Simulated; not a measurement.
Program: an electronic-structure code.

Input:

```yaml
crystal:
  lattice:
    - [-10.014, 0.0, 0.0]
    - [0.0, -8.6004, 0.0]
    - [-0.216814, 0.0, 8.214039]
  atoms:
    - { symbol: Si, position: [0.51366287, 0.69041983, 0.17195364] }
    - { symbol: Si, position: [0.4447584, 0.35350642, 0.69464376] }
    - { symbol: Si, position: [0.52707815, 0.69000482, 0.7874211] }
    - { symbol: Si, position: [0.45658064, 0.345845, 0.31511403] }
    - { symbol: O, position: [0.66071226, 0.77404519, 0.27126039] }
    - { symbol: O, position: [0.56365584, 0.21849075, 0.71871412] }
    - { symbol: O, position: [0.48739769, 0.49289618, 0.19103036] }
    - { symbol: O, position: [0.46092248, 0.51953872, 0.78616662] }
    - { symbol: O, position: [0.56635352, 0.22607821, 0.28163991] }
    - { symbol: O, position: [0.65517873, 0.6908032, 0.67581089] }
    - { symbol: O, position: [0.4458555, 0.41335847, 0.50006254] }
    - { symbol: O, position: [0.49671225, 0.75119873, -0.0111659] }
    - { symbol: Si, position: [0.20140896, 0.19953832, 0.18270794] }
    - { symbol: Si, position: [0.27707494, 0.86163803, 0.64654485] }
    - { symbol: Si, position: [0.16643338, 0.18890542, 0.78731867] }
    - { symbol: Si, position: [0.26769153, 0.83200237, 0.28403188] }
    - { symbol: O, position: [0.34528159, 0.27351939, 0.19682754] }
    - { symbol: O, position: [0.43692383, 0.80687833, 0.654462] }
    - { symbol: O, position: [0.22904118, -0.00589039, 0.1641778] }
    - { symbol: O, position: [0.19831175, 1.01829378, 0.73544146] }
    - { symbol: O, position: [0.41970479, 0.77621803, 0.32316473] }
    - { symbol: O, position: [0.31018456, 0.27562919, 0.74624532] }
    - { symbol: O, position: [0.23442069, 0.92556845, 0.45760753] }
    - { symbol: O, position: [0.1536727, 0.23175574, -0.00791257] }
    - { symbol: Si, position: [1.02134692, 0.66856716, 0.21907426] }
    - { symbol: Si, position: [0.89948496, 0.32790175, 0.69449489] }
    - { symbol: Si, position: [0.95960148, 0.64206142, 0.8813009] }
    - { symbol: Si, position: [0.95229423, 0.32717128, 0.33457279] }
    - { symbol: O, position: [0.18179489, 0.68415535, 0.21947128] }
    - { symbol: O, position: [0.06047008, 0.28185247, 0.68621387] }
    - { symbol: O, position: [1.00602088, 0.5055437, 0.33060229] }
    - { symbol: O, position: [0.85367262, 0.50157374, 0.79077643] }
    - { symbol: O, position: [0.07953837, 0.21124907, 0.3205585] }
    - { symbol: O, position: [0.19057824, 0.6979074, 0.69676808] }
    - { symbol: O, position: [0.86374673, 0.3189895, 0.5016718] }
    - { symbol: O, position: [0.91533703, 0.63277792, 0.08183864] }
    - { symbol: Si, position: [0.70562136, 0.1879923, 0.1875878] }
    - { symbol: Si, position: [0.76366497, 0.83071466, 0.7049755] }
    - { symbol: Si, position: [0.6761118, 0.1450718, 0.83248705] }
    - { symbol: Si, position: [0.79393659, 0.86307251, 0.33618288] }
    - { symbol: O, position: [0.83894817, 0.3048282, 0.19600172] }
    - { symbol: O, position: [0.89408155, 0.79638357, 0.80671548] }
    - { symbol: O, position: [0.77914777, 0.00498137, 0.19639075] }
    - { symbol: O, position: [0.67242242, 0.97810252, 0.77300864] }
    - { symbol: O, position: [0.96575766, 0.83129975, 0.32306986] }
    - { symbol: O, position: [0.8403327, 0.17147575, 0.79027451] }
    - { symbol: O, position: [0.78761064, 0.91131643, 0.53236047] }
    - { symbol: O, position: [0.63843431, 0.18133762, 0.00992861] }
    - { symbol: P, position: [0.17854207, 0.62516774, 0.87752462], spin: 1.0 }
magnetization:
  spin_polarized: true
basis:
  ecutwfc: 420.0
kpoints:
  mp_grid: { grid: [1, 1, 1] }
hamiltonian:
  xc: pbe
  pseudopotentials: { kind: paw, paw: { folder: soft_1 } }
scf:
  occupations: { method: fermi_dirac, width: 0.02 }
  lower_state_search: "off"
  max_iter: 69
md:
  timestep: 1.5
  n_steps: 25
  ensemble: nvt_langevin
  temperature: 2100.0
  initial_velocities: maxwell_boltzmann
  seed: 669369
  friction: 0.005
  masses: [{ species: Si, mass: 0.0 }]
```

Run as:

```bash
$ dft run input.yaml --threads 4 --pin off --max-ram 10240MiB --backend cpu --events-out ev --progress --plain --runs-dir out
```

Question: Does this input run?

Answer: The program refused the input.

```
Error: invalid value for `md.masses[].mass`: must be finite and > 0; got 0 u
```

Time and hardware: a run of the PBE dynamics calculation behind this (49 atoms in its input) lasted 0.05 s of wall time on 4 threads of Intel Xeon Platinum 8259CL (Skylake/Cascade Lake). The host was shared with other jobs. The program was a development build.
